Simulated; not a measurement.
# HfBe4Cl2: one candidate of a structure search

The task: take a trial cell of HfBe4Cl2 to zero force and stress.

Method: DFT PBE, scalar-relativistic, plane waves, PAW.

## Step 1: The starting structure

It takes space group P4/mmm (No. 123, tetragonal). Conventional cell: a = 5.645 Å, b = 5.645 Å, c = 3.337 Å, α = 90.00°, β = 90.00°, γ = 90.00°. Around Hf (site symmetry 4/mmm) lie 4 Be at 1.86 Å. Be (site symmetry m2m) is surrounded by 1 Hf at 1.86 Å and 4 Cl at 2.60 Å. Cl (site symmetry mmm) is surrounded by 8 Be at 2.60 Å.

Coordinates:

```cif
data_structure
_symmetry_space_group_name_H-M 'P4/mmm'
_symmetry_Int_Tables_number 123
_cell_length_a 5.6452
_cell_length_b 5.6452
_cell_length_c 3.3370
_cell_angle_alpha 90.000
_cell_angle_beta 90.000
_cell_angle_gamma 90.000
_cell_volume 106.35
loop_
_atom_site_label
_atom_site_type_symbol
_atom_site_symmetry_multiplicity
_atom_site_Wyckoff_symbol
_atom_site_fract_x
_atom_site_fract_y
_atom_site_fract_z
_atom_site_occupancy
Hf1 Hf 1 a 0.00000 0.00000 0.00000 1
Be1 Be 4 j 0.23346 0.76654 0.00000 1
Cl1 Cl 2 e 0.00000 0.50000 0.50000 1
```

The cell is invented: species swapped into a database cell of K2PtCl4 (P4/mmm, No. 123), with Cl on the K sites, Hf on the Pt sites and Be on the Cl sites. Its size is a rough estimate.

## Step 2: Probe: one point on a coarse mesh

input.yaml reads:

```yaml
crystal:
  lattice:
    - [5.64520193, 0.0, 0.0]
    - [0.0, 5.64520193, 0.0]
    - [0.0, 0.0, 3.33704837]
  atoms:
    - { symbol: Hf, position: [0.0, 0.0, 0.0] }
    - { symbol: Be, position: [0.23346078, 0.76653922, 0.0] }
    - { symbol: Be, position: [0.23346078, 0.23346078, 0.0] }
    - { symbol: Be, position: [0.76653922, 0.76653922, 0.0] }
    - { symbol: Be, position: [0.76653922, 0.23346078, 0.0] }
    - { symbol: Cl, position: [0.0, 0.5, 0.5] }
    - { symbol: Cl, position: [0.5, 0.0, 0.5] }
basis:
  ecutwfc: 420
kpoints:
  mp_grid: { grid: [4, 4, 6] }
hamiltonian:
  xc: pbe
scf:
  occupations: { method: gaussian, width: 0.1 }
  lower_state_search: "off"
output:
  forces: true
  stress: true
  eigenvalues: true
```

Launch:

```
$ dft run input.yaml --threads 1 --pin off --max-ram 2048MiB --backend cpu --events-out ev --progress --plain --runs-dir out
```

The log of the run, cut to the lines that bear on the results:

```text
Warning: RAYON_NUM_THREADS=1 ignored (pool sized by the plan → 1); use --threads N
[...]
Pseudopotentials: kind: paw
Pseudopotential: Hf, paw, valence charge 26, recommended cutoff 420 eV (normal), Hf.paw
Pseudopotential: Be, paw, valence charge 2, recommended cutoff 420 eV (normal), Be.paw
Pseudopotential: Cl, paw, valence charge 7, recommended cutoff 420 eV (normal), Cl.paw
Functional definition: PBE
[...]
Crystal: 7 atoms, lattice volume = 106.346 Å³
Basis set: ecut = 420 eV, 2087 PW (Γ), exchange–correlation on 80×80×48 points (8 copies of the dense FFT grid, shifted against one another)
Bands: 31, of which v1, the nominal top of the filled ones, is band 24 counted from 1 (23 counted from 0)
Symmetry: 16 space group operations
[...]
Free energy (F): -18234.788181 eV
[...]
E sigma→0 (E₀):  -18234.773108 eV
Entropy (-TS):   -0.030145 eV (-4.306 meV/atom)
Fermi energy:    8.931820 eV
[...]
--- Forces (eV/Å), atoms counted from 1 ---
  atom   1  Hf     0.00000000     0.00000000    -0.00000000
  atom   2  Be     5.66043915    -5.66043915     0.00000000
  atom   3  Be     5.66043915     5.66043915    -0.00000000
  atom   4  Be    -5.66043915    -5.66043915     0.00000000
  atom   5  Be    -5.66043915     5.66043915    -0.00000000
  atom   6  Cl     0.00000000     0.00000000    -0.00000000
  atom   7  Cl     0.00000000    -0.00000000     0.00000000
[...]
--- Stress (GPa, compression-positive) ---
       40.142852       0.000000       0.000000
        0.000000      40.142852       0.000000
        0.000000       0.000000      -0.153885
  P = ⅓ Tr σ = 26.7106 GPa (267.106 kbar)
--- Band table (eV; the first three rows and the last of 24) ---
[...]
```

Run time: 4.7 s. Hardware: 1 thread of Intel Xeon Platinum 8559C (Emerald Rapids), shared host; peak memory 0.44 GiB.

The probe gives pressure 26.7 GPa, largest force 8.01 eV/Å, gap on this mesh none (metal). A guess like this is first relaxed loosely on the coarse mesh.

## Step 3: A loose first relaxation

input.yaml: that of step 2 with these lines changed.

```diff
@@ -26 +26,6 @@
   eigenvalues: true
+relax:
+  adjacent_minimum: "off"
+  f_tol: 0.04
+  max_steps: 70
+  cell: { stress_tol: 0.4 }
```

Launch:

```
$ dft run input.yaml --threads 1 --pin off --max-ram 2048MiB --backend cpu --events-out ev --progress --plain --runs-dir out
```

The log of the run:

```text
Warning: RAYON_NUM_THREADS=1 ignored (pool sized by the plan → 1); use --threads N
Engine: dft, x86_64-unknown-linux-gnu
Pseudopotentials: kind: paw
Pseudopotential: Hf, paw, valence charge 26, recommended cutoff 420 eV (normal), Hf.paw
Pseudopotential: Be, paw, valence charge 2, recommended cutoff 420 eV (normal), Be.paw
Pseudopotential: Cl, paw, valence charge 7, recommended cutoff 420 eV (normal), Cl.paw
Functional definition: PBE
  parameter kappa = 0.804
  parameter beta = 0.06672455060314922
  exchange = pbe_x(kappa = kappa, mu = beta*pi^2/3)
  correlation = pbe_c(beta = beta)
Crystal: 7 atoms, lattice volume = 106.346 Å³
Basis set: ecut = 420 eV, 2087 PW (Γ), exchange–correlation on 80×80×48 points (8 copies of the dense FFT grid, shifted against one another)
Bands: 31, of which v1, the nominal top of the filled ones, is band 24 counted from 1 (23 counted from 0)
Symmetry: 16 space group operations
Space group: P4/mmm (ITA 123), of the structure as read, at distance tolerance 4.7e-5 Å
k-points: 24 of 96
Non-local potential: Hf, projectors of the file, l = 0: 3, l = 1: 2, l = 2: 2, l = 3: 3
Non-local potential: Be, projectors of the file, l = 0: 2, l = 1: 2, l = 2: 1
Non-local potential: Cl, projectors of the file, l = 0: 2, l = 1: 2, l = 2: 2
PAW form: soft (Blöchl's): semilocal exchange-correlation on the pseudo side does not see the compensation charge
PAW one-centre angular grid: Hf, 590 points (default); XC on 64 Gauss nodes
PAW one-centre angular grid: Be, 110 points (default); XC on 64 Gauss nodes
PAW one-centre angular grid: Cl, 110 points (default); XC on 64 Gauss nodes
Initial density: superposition of atomic densities (neutral atoms: chi_scale 0, normalization atom), corrected by the library's trained network
Initial wavefunctions: pseudopotential atomic-orbital guess
Functional: x = pbe(κ = 0.804, μ = 0.2195149727645171), c = pbe(β = 0.06672455060314922)
SCF iter   1: F=—  HF=-18234.916230 eV  |F-HF|=—  |Δ(HF+E_count)|=         —  Δρ=1.35e-2  dr2=3.80e-1  ethr=1.77e-3  ⟨swp⟩=6.3  Hψ=3248  notcnv=0
preconditioner: auto → LDOS  [metal: Δε(μ)=0.059 eV  Ē_g=9.662 eV  σ=0.100 eV  W_gap=0.31  n_scr=22 (ndim 8)  ℏωp=22.8 eV  f_vac=0.012  D(μ)=5.32/eV (n_scr^D=46)  β→1.0]
SCF iter   2: F=—  HF=-18234.788254 eV  |F-HF|=—  |Δ(HF+E_count)|=   1.28e-1  Δρ=6.50e-3  dr2=9.56e-2  ethr=7.92e-4  ⟨swp⟩=2.8  Hψ=1537  notcnv=0  defer=36
preconditioner: auto → Kerker (q_TF=auto, 2.390 Å⁻¹)  [metal: Δε(μ)=0.004 eV  Ē_g=9.870 eV  σ=0.100 eV  W_gap=0.03  n_scr=22 (ndim 8)  ℏωp=22.8 eV  f_vac=0.009  D(μ)=5.90/eV (n_scr^D=66)  β→0.5]
SCF iter   3: F=—  HF=-18234.794840 eV  |F-HF|=—  |Δ(HF+E_count)|=   6.59e-3  Δρ=3.09e-3  dr2=1.62e-2  ethr=1.99e-4  ⟨swp⟩=2.0  Hψ=1359  notcnv=0  defer=36
SCF iter   4: F=—  HF=-18234.788060 eV  |F-HF|=—  |Δ(HF+E_count)|=   6.78e-3  Δρ=1.71e-3  dr2=3.50e-3  ethr=3.38e-5  ⟨swp⟩=2.0  Hψ=1349  notcnv=0  defer=36
SCF iter   5: F=—  HF=-18234.788147 eV  |F-HF|=—  |Δ(HF+E_count)|=   8.75e-5  Δρ=7.31e-4  dr2=7.93e-4  ethr=7.29e-6  ⟨swp⟩=2.0  Hψ=1258  notcnv=0  defer=36
SCF iter   6: F=—  HF=-18234.788262 eV  |F-HF|=—  |Δ(HF+E_count)|=   1.14e-4  Δρ=2.18e-4  dr2=6.60e-5  ethr=1.65e-6  ⟨swp⟩=2.0  Hψ=816  notcnv=0  defer=36
SCF iter   7: F=—  HF=-18234.788179 eV  |F-HF|=—  |Δ(HF+E_count)|=   8.24e-5  Δρ=5.23e-5  dr2=4.68e-6  ethr=1.37e-7  ⟨swp⟩=2.0  Hψ=1185  notcnv=0  defer=36
SCF iter   8: F=—  HF=-18234.788181 eV  |F-HF|=—  |Δ(HF+E_count)|=   1.39e-6  Δρ=1.93e-5  dr2=7.15e-7  ethr=9.76e-9  ⟨swp⟩=2.0  Hψ=1214  notcnv=0  defer=36
SCF iter   9: F=-18234.788181 eV  HF=-18234.788181 eV  |F-HF|=1.08e-8  |Δ(HF+E_count)|=   4.23e-7  Δρ=5.76e-6  dr2=9.57e-8  ethr=2.08e-10  ⟨swp⟩=7.5  Hψ=3615  notcnv=0
SCF 1 converged in 9 iterations: F = -18234.788181 eV  dr2 = 9.57e-8
relax step   1: F+E_penalty+E_count = -18234.78818113 eV  Δ(F+E_penalty+E_count) = +0.000e0 eV  max|allowed force component| = 5.660e0 eV/Å  Δτ_max = 0.0000 Å  P = +26.711 GPa  Ω = 106.346 Å³  (9 SCF iters, dr2 threshold 1.00e-7 eV, accepted)
Crystal: 7 atoms, lattice volume = 107.038 Å³
Basis set: ecut = 420 eV, 2095 PW (Γ), exchange–correlation on 80×80×48 points (8 copies of the dense FFT grid, shifted against one another)
Initial density: handed on by an earlier stage of this run
Initial wavefunctions: those handed on with the density
SCF iter   1: F=—  HF=-18240.616119 eV  |F-HF|=—  |Δ(HF+E_count)|=         —  Δρ=3.79e-2  dr2=5.98e0  ethr=3.10e-3  ⟨swp⟩=6.3  Hψ=3351  notcnv=0
preconditioner: auto → Kerker (q_TF=auto, 2.387 Å⁻¹)  [metal: Δε(μ)=0.064 eV  Ē_g=9.494 eV  σ=0.100 eV  W_gap=0.35  n_scr=22 (ndim 8)  ℏωp=22.7 eV  f_vac=0.000  D(μ)=4.32/eV (n_scr^D=38)]
SCF iter   2: F=—  HF=-18239.843255 eV  |F-HF|=—  |Δ(HF+E_count)|=   7.73e-1  Δρ=1.51e-2  dr2=5.73e-1  ethr=3.10e-3  ⟨swp⟩=2.4  Hψ=1185  notcnv=0  defer=34
SCF iter   3: F=—  HF=-18239.740065 eV  |F-HF|=—  |Δ(HF+E_count)|=   1.03e-1  Δρ=6.17e-3  dr2=9.99e-2  ethr=1.19e-3  ⟨swp⟩=2.0  Hψ=1318  notcnv=0  defer=34
SCF iter   4: F=—  HF=-18239.697616 eV  |F-HF|=—  |Δ(HF+E_count)|=   4.24e-2  Δρ=3.21e-3  dr2=1.67e-2  ethr=2.08e-4  ⟨swp⟩=2.0  Hψ=1393  notcnv=0  defer=33
SCF iter   5: F=—  HF=-18239.695680 eV  |F-HF|=—  |Δ(HF+E_count)|=   1.94e-3  Δρ=1.09e-3  dr2=2.04e-3  ethr=3.49e-5  ⟨swp⟩=2.2  Hψ=1314  notcnv=0  defer=34
SCF iter   6: F=—  HF=-18239.695347 eV  |F-HF|=—  |Δ(HF+E_count)|=   3.33e-4  Δρ=3.32e-4  dr2=3.33e-4  ethr=4.25e-6  ⟨swp⟩=2.2  Hψ=936  notcnv=0  defer=33
SCF iter   7: F=—  HF=-18239.695333 eV  |F-HF|=—  |Δ(HF+E_count)|=   1.39e-5  Δρ=1.39e-4  dr2=7.28e-5  ethr=6.93e-7  ⟨swp⟩=2.0  Hψ=1042  notcnv=0  defer=33
SCF iter   8: F=—  HF=-18239.695331 eV  |F-HF|=—  |Δ(HF+E_count)|=   1.94e-6  Δρ=4.53e-5  dr2=4.22e-6  ethr=1.52e-7  ⟨swp⟩=2.0  Hψ=1120  notcnv=0  defer=35
SCF iter   9: F=—  HF=-18239.695331 eV  |F-HF|=—  |Δ(HF+E_count)|=   8.37e-9  Δρ=2.05e-5  dr2=1.05e-6  ethr=1.46e-9  ⟨swp⟩=9.6  Hψ=3370  notcnv=0
SCF iter  10: F=-18239.695331 eV  HF=-18239.695331 eV  |F-HF|=3.83e-8  |Δ(HF+E_count)|=   1.68e-7  Δρ=4.96e-6  dr2=6.53e-8  ethr=1.46e-9  ⟨swp⟩=4.5  Hψ=2601  notcnv=0
SCF 2 converged in 10 iterations: F = -18239.695331 eV  dr2 = 6.53e-8
relax step   2: F+E_penalty+E_count = -18239.69533113 eV  Δ(F+E_penalty+E_count) = -4.907e0 eV  max|allowed force component| = 3.278e0 eV/Å  Δτ_max = 0.1945 Å  P = +14.869 GPa  Ω = 107.038 Å³  energy of the carried Pulay correction = -8.430e-5 eV  (10 SCF iters, dr2 threshold 7.00e-7 eV, accepted)
Crystal: 7 atoms, lattice volume = 109.899 Å³
Basis set: ecut = 420 eV, 2167 PW (Γ), exchange–correlation on 80×80×48 points (8 copies of the dense FFT grid, shifted against one another)
SCF iter   1: F=—  HF=-18243.785984 eV  |F-HF|=—  |Δ(HF+E_count)|=         —  Δρ=3.83e-2  dr2=7.61e0  ethr=3.10e-3  ⟨swp⟩=5.8  Hψ=3013  notcnv=0
preconditioner: auto → Kerker (q_TF=auto, 2.376 Å⁻¹)  [metal: Δε(μ)=0.075 eV  Ē_g=9.577 eV  σ=0.100 eV  W_gap=0.37  n_scr=22 (ndim 8)  ℏωp=22.4 eV  f_vac=0.000  D(μ)=3.49/eV (n_scr^D=22)]
SCF iter   2: F=—  HF=-18242.820202 eV  |F-HF|=—  |Δ(HF+E_count)|=   9.66e-1  Δρ=1.49e-2  dr2=7.58e-1  ethr=3.10e-3  ⟨swp⟩=2.5  Hψ=1177  notcnv=0  defer=29
SCF iter   3: F=—  HF=-18242.690828 eV  |F-HF|=—  |Δ(HF+E_count)|=   1.29e-1  Δρ=5.24e-3  dr2=5.69e-2  ethr=1.58e-3  ⟨swp⟩=2.0  Hψ=1313  notcnv=0  defer=28
SCF iter   4: F=—  HF=-18242.667856 eV  |F-HF|=—  |Δ(HF+E_count)|=   2.30e-2  Δρ=3.22e-3  dr2=1.37e-2  ethr=1.19e-4  ⟨swp⟩=2.0  Hψ=1460  notcnv=0  defer=30
SCF iter   5: F=—  HF=-18242.666187 eV  |F-HF|=—  |Δ(HF+E_count)|=   1.67e-3  Δρ=1.04e-3  dr2=1.80e-3  ethr=2.85e-5  ⟨swp⟩=2.0  Hψ=1059  notcnv=0  defer=30
SCF iter   6: F=—  HF=-18242.666035 eV  |F-HF|=—  |Δ(HF+E_count)|=   1.52e-4  Δρ=2.73e-4  dr2=1.65e-4  ethr=3.74e-6  ⟨swp⟩=1.8  Hψ=786  notcnv=0  defer=30
SCF iter   7: F=—  HF=-18242.666068 eV  |F-HF|=—  |Δ(HF+E_count)|=   3.30e-5  Δρ=1.03e-4  dr2=3.36e-5  ethr=3.44e-7  ⟨swp⟩=2.2  Hψ=1240  notcnv=0  defer=30
SCF iter   8: F=—  HF=-18242.666069 eV  |F-HF|=—  |Δ(HF+E_count)|=   9.35e-7  Δρ=3.83e-5  dr2=2.69e-6  ethr=6.99e-8  ⟨swp⟩=2.2  Hψ=1094  notcnv=0  defer=30
SCF iter   9: F=-18242.666069 eV  HF=-18242.666069 eV  |F-HF|=2.50e-8  |Δ(HF+E_count)|=   5.56e-7  Δρ=1.59e-5  dr2=3.76e-7  ethr=1.46e-9  ⟨swp⟩=9.3  Hψ=3428  notcnv=0
SCF 3 converged in 9 iterations: F = -18242.666069 eV  dr2 = 3.76e-7
relax step   3: F+E_penalty+E_count = -18242.66606934 eV  Δ(F+E_penalty+E_count) = -2.971e0 eV  max|allowed force component| = 1.867e0 eV/Å  Δτ_max = 0.1946 Å  P = +7.182 GPa  Ω = 109.899 Å³  energy of the carried Pulay correction = -4.272e-4 eV  (9 SCF iters, dr2 threshold 7.00e-7 eV, accepted)
[... 14 lines left out ...]
relax step   4: F+E_penalty+E_count = -18244.30058118 eV  Δ(F+E_penalty+E_count) = -1.635e0 eV  max|allowed force component| = 4.404e-1 eV/Å  Δτ_max = 0.1991 Å  P = +0.509 GPa  Ω = 115.930 Å³  energy of the carried Pulay correction = -1.121e-3 eV  (10 SCF iters, dr2 threshold 7.00e-7 eV, accepted)
[... 13 lines left out ...]
relax step   5: F+E_penalty+E_count = -18244.38951273 eV  Δ(F+E_penalty+E_count) = -8.893e-2 eV  max|allowed force component| = 7.878e-2 eV/Å  Δτ_max = 0.0775 Å  P = +0.816 GPa  Ω = 113.259 Å³  energy of the carried Pulay correction = -8.184e-4 eV  (7 SCF iters, dr2 threshold 7.00e-7 eV, accepted)
[... 12 lines left out ...]
relax step   6: F+E_penalty+E_count = -18244.39771012 eV  Δ(F+E_penalty+E_count) = -8.197e-3 eV  max|allowed force component| = 1.694e-2 eV/Å  Δτ_max = 0.0144 Å  P = +0.100 GPa  Ω = 114.869 Å³  energy of the carried Pulay correction = -1.002e-3 eV  (7 SCF iters, dr2 threshold 7.00e-7 eV, accepted)
Initial wavefunctions: pseudopotential atomic-orbital guess (no wavefunctions were taken with the density)
iter 1 solved again at ethr=1.08e-5 eV; its pass at ethr=3.10e-3 eV (dr2=5.17e-3 eV) is discarded
SCF iter   1: F=—  HF=-18244.399442 eV  |F-HF|=—  |Δ(HF+E_count)|=         —  Δρ=9.11e-5  dr2=1.36e-6  ethr=1.08e-5  ⟨swp⟩=2.0  Hψ=4179  notcnv=0
eigensolver tolerance schedule: the retry pair's looser diagonalisation over-reported the residual by 3787.56 of it (diagonalisation noise at an unbounded share of the residual, at the tolerance the schedule requests for it); recorded, not acted on — ethr = c·dr2/N_el stays at c = 1.0e-1
preconditioner: auto → Resta (q_TF=auto, 2.359 Å⁻¹)  ε∞=6.0  [insulator: Δε(μ)=0.140 eV  Ē_g=9.818 eV  σ=0.100 eV  W_gap=0.65  n_scr=22 (ndim 8)  ℏωp=21.9 eV  f_vac=0.000  D(μ)=1.50/eV (n_scr^D=8)  ε∞_Penn≈6.0]
SCF iter   2: F=—  HF=-18244.399171 eV  |F-HF|=—  |Δ(HF+E_count)|=   2.71e-4  Δρ=4.70e-5  dr2=4.84e-7  ethr=2.84e-9  ⟨swp⟩=2.6  Hψ=1492  notcnv=0
SCF iter   3: F=—  HF=-18244.399173 eV  |F-HF|=—  |Δ(HF+E_count)|=   1.47e-6  Δρ=2.50e-5  dr2=1.41e-7  ethr=1.01e-9  ⟨swp⟩=2.0  Hψ=1286  notcnv=0
SCF iter   4: F=—  HF=-18244.399173 eV  |F-HF|=—  |Δ(HF+E_count)|=   5.72e-7  Δρ=3.59e-6  dr2=6.20e-9  ethr=2.93e-10  ⟨swp⟩=2.0  Hψ=1168  notcnv=0
SCF iter   5: F=-18244.399173 eV  HF=-18244.399173 eV  |F-HF|=9.46e-11  |Δ(HF+E_count)|=   9.09e-9  Δρ=8.57e-7  dr2=8.74e-10  ethr=9.33e-12  ⟨swp⟩=4.0  Hψ=2381  notcnv=0
SCF 7 converged in 5 iterations: F = -18244.399173 eV  dr2 = 8.74e-10
relax step   7: F+E_penalty+E_count = -18244.39917339 eV  Δ(F+E_penalty+E_count) = -1.463e-3 eV  max|allowed force component| = 1.708e-2 eV/Å  Δτ_max = 0.0000 Å  P = +0.112 GPa  Ω = 114.869 Å³  stress off target by 1.30e-1 GPa  SCF on the basis re-selected at this cell (its energy is not comparable with the rows above)  (5 SCF iters)
basis re-selected at this cell: Δ(F+E_penalty+E_count) = -1.463e-3 eV, ΔP = +0.011 GPa vs the last step (what re-selecting the basis moved, of the pressure what is left beyond the Pulay correction that the steps carried, after the strain that the cell walked since its last selection, with what the two solves' SCF thresholds leave and, on support functions, any second-order correction that the steps lacked; it is no measure of the basis error at this ecutwfc). This SCF's stress stands 1.30e-1 GPa from its target on what of the cell is left free (relax.cell.stress_tol is 4.00e-1 GPa) and its largest allowed force component is 1.71e-2 eV/Å (relax.f_tol is 4.00e-2 eV/Å): within both
SCF converged after 5 iterations
Free energy (F): -18244.399173 eV
Harris-Foulkes:  -18244.399173 eV  (|F-HF|=9.46e-11)
Internal energy: -18244.391649 eV  (E = F + TS)
E sigma→0 (E₀):  -18244.395411 eV
Entropy (-TS):   -0.007524 eV (-1.075 meV/atom)
Fermi energy:    8.489856 eV
--- Per-component energies (eV) ---
  E_band       = -235.756767
  E_kinetic    = 809.019383
  E_local      = -8624.640247  (includes V_loc(G=0)·N_el)
  E_nonlocal   = -1165.107139
  E_hartree    = 3951.248324
  E_xc         = -584.681684
  E_vxc        = -582.066260  (∫ρ·V_xc dr)
  E_paw        = -8482.687451  (= ΣΔE_a)
  E_vpaw       = 1424.539325  (= ΣTr[D̂ρ^β])
  E_aug_tail   = 0.000187  (compensation charges beyond the density's cutoff)
  E_ewald      = -4147.543021
  E_smearing   = -0.007524  (= −TS)
  E_closure    = -0.000000  (closes the sum)
  Σ components = -18244.399173   (vs F -18244.399173, Δ=0.00e0)
--- Forces (eV/Å), atoms counted from 1 ---
  atom   1  Hf    -0.00000000    -0.00000000     0.00000000
  atom   2  Be     0.01708006    -0.01708006     0.00000000
  atom   3  Be     0.01708006     0.01708006    -0.00000000
  atom   4  Be    -0.01708006    -0.01708006     0.00000000
  atom   5  Be    -0.01708006     0.01708006    -0.00000000
  atom   6  Cl     0.00000000     0.00000000     0.00000000
  atom   7  Cl    -0.00000000     0.00000000     0.00000000
  max |Σ_I F_I| component: 6.94e-18 eV/Å
--- Stress (GPa, compression-positive) ---
        0.130360       0.000000       0.000000
        0.000000       0.130360      -0.000000
        0.000000      -0.000000       0.074702
  P = ⅓ Tr σ = 0.1118 GPa (1.118 kbar)
--- Band table (eV; the first three rows and the last of 24) ---
  k-point 0: bands = ["-53.8929", "-22.5598", "-22.5598", "-22.3426", "-8.9887", "-8.7998", "-3.9232", "-3.8983", "-3.8983", "-3.8750", "-3.8621", "-3.8621", "-3.8359", "1.2740", "1.2740", "2.6192", "2.6192", "2.8537", "4.4396", "4.7309", "4.7717", "6.1610", "7.5977", "8.3695", "9.7889", "9.7889", "10.6321", "11.1060", "11.1060", "11.1439", "11.1439"]
  k-point 1: bands = ["-53.8892", "-22.5512", "-22.5512", "-22.4261", "-8.8491", "-8.6670", "-3.9244", "-3.8950", "-3.8950", "-3.8768", "-3.8596", "-3.8596", "-3.8457", "1.4910", "1.4910", "2.4179", "2.7855", "2.7855", "3.4852", "3.9898", "5.5473", "6.4231", "8.3200", "9.1425", "9.1425", "9.3827", "10.5961", "10.5961", "10.8430", "10.8430", "10.9452"]
  k-point 2: bands = ["-53.8819", "-22.5895", "-22.5341", "-22.5341", "-8.5422", "-8.3761", "-3.9266", "-3.8895", "-3.8895", "-3.8803", "-3.8634", "-3.8534", "-3.8534", "1.1117", "1.8346", "2.0147", "2.0147", "3.1855", "3.1855", "4.6160", "6.8247", "7.1242", "7.6682", "7.6682", "8.9125", "9.7158", "9.8104", "9.8104", "10.1376", "10.1376", "10.4116"]
  k-point 23: bands = ["-53.8783", "-22.6693", "-22.5258", "-22.5258", "-8.2980", "-8.2980", "-3.9310", "-3.8877", "-3.8877", "-3.8824", "-3.8727", "-3.8497", "-3.8497", "1.0436", "1.0436", "1.9741", "2.6022", "3.5635", "3.7487", "4.0498", "5.6449", "7.6516", "7.7370", "7.7370", "8.5607", "9.0424", "9.8897", "9.8897", "9.9565", "10.5938", "10.5938"]
--- Relaxed structure (6 steps of the walk, 6 accepted, 1 SCFs on fresh bases) ---
  F+E_penalty+E_count = -18244.39917339 eV   max|allowed force component| = 1.708e-2 eV/Å   (the final SCF, on the basis selected at the relaxed cell)
  cell:  # Å, volume = 114.8685 Å³
    - [5.953842566545907, 1.6780775396708055e-33, -2.9043627730342644e-33]
    - [2.137038918042308e-33, 5.953842566545907, 2.2499864447509197e-34]
    - [-1.7168560445972154e-33, 1.3300345481137027e-34, 3.2404579569060417]
  atoms:
    - { symbol: Hf, position: [-7.023809387105715e-19, -2.633928520164642e-18, -2.3229360655804353e-34] }
    - { symbol: Be, position: [0.31503752177913763, 0.6849624782208622, -1.7849391457659674e-33] }
    - { symbol: Be, position: [0.31503752177913763, 0.31503752177913763, 1.9461910253084894e-33] }
    - { symbol: Be, position: [0.6849624782208622, 0.6849624782208622, 1.6197487291313396e-33] }
    - { symbol: Be, position: [0.6849624782208622, 0.31503752177913763, -1.0707340719292742e-33] }
    - { symbol: Cl, position: [-7.023809387105716e-19, 0.49999999999999994, 0.5] }
    - { symbol: Cl, position: [0.49999999999999994, -2.633928520164644e-18, 0.5] }
```

Wall time 33 s (1 thread of Intel Xeon Platinum 8559C (Emerald Rapids), shared host); peak memory 0.48 GiB.

Step by step:

```csv
step,E - E(step 1) (eV/cell),largest force component (eV/Å),pressure (GPa),volume (Å³)
1,0.0000,5.6604,26.71,106.35
2,-4.9071,3.2785,14.87,107.04
3,-7.8779,1.8671,7.18,109.90
4,-9.5124,0.4404,0.51,115.93
5,-9.6013,0.0788,0.82,113.26
6,-9.6095,0.0169,0.10,114.87
7,-9.6110,0.0171,0.11,114.87
```

Step 1 is the start. Step 7 repeats the geometry before it on a plane-wave basis chosen anew for that cell, so its energy need not be comparable with the rows above.

|  | before | after | change |
| --- | --- | --- | --- |
| a (Å) | 5.645 | 5.954 | +5.5 % |
| b (Å) | 5.645 | 5.954 | +5.5 % |
| c (Å) | 3.337 | 3.240 | -2.9 % |
| volume (Å³/atom) | 15.19 | 16.41 | +8.0 % |
| shortest distance (Å) | 1.864 | 2.202 | +18.2 % |
| space group (0.01 Å) | P4/mmm | P4/mmm | same |

Forces and stress were held to the start's 16 operations: a distortion of lower symmetry was not tested.

(Continued in part 2 of 2.)
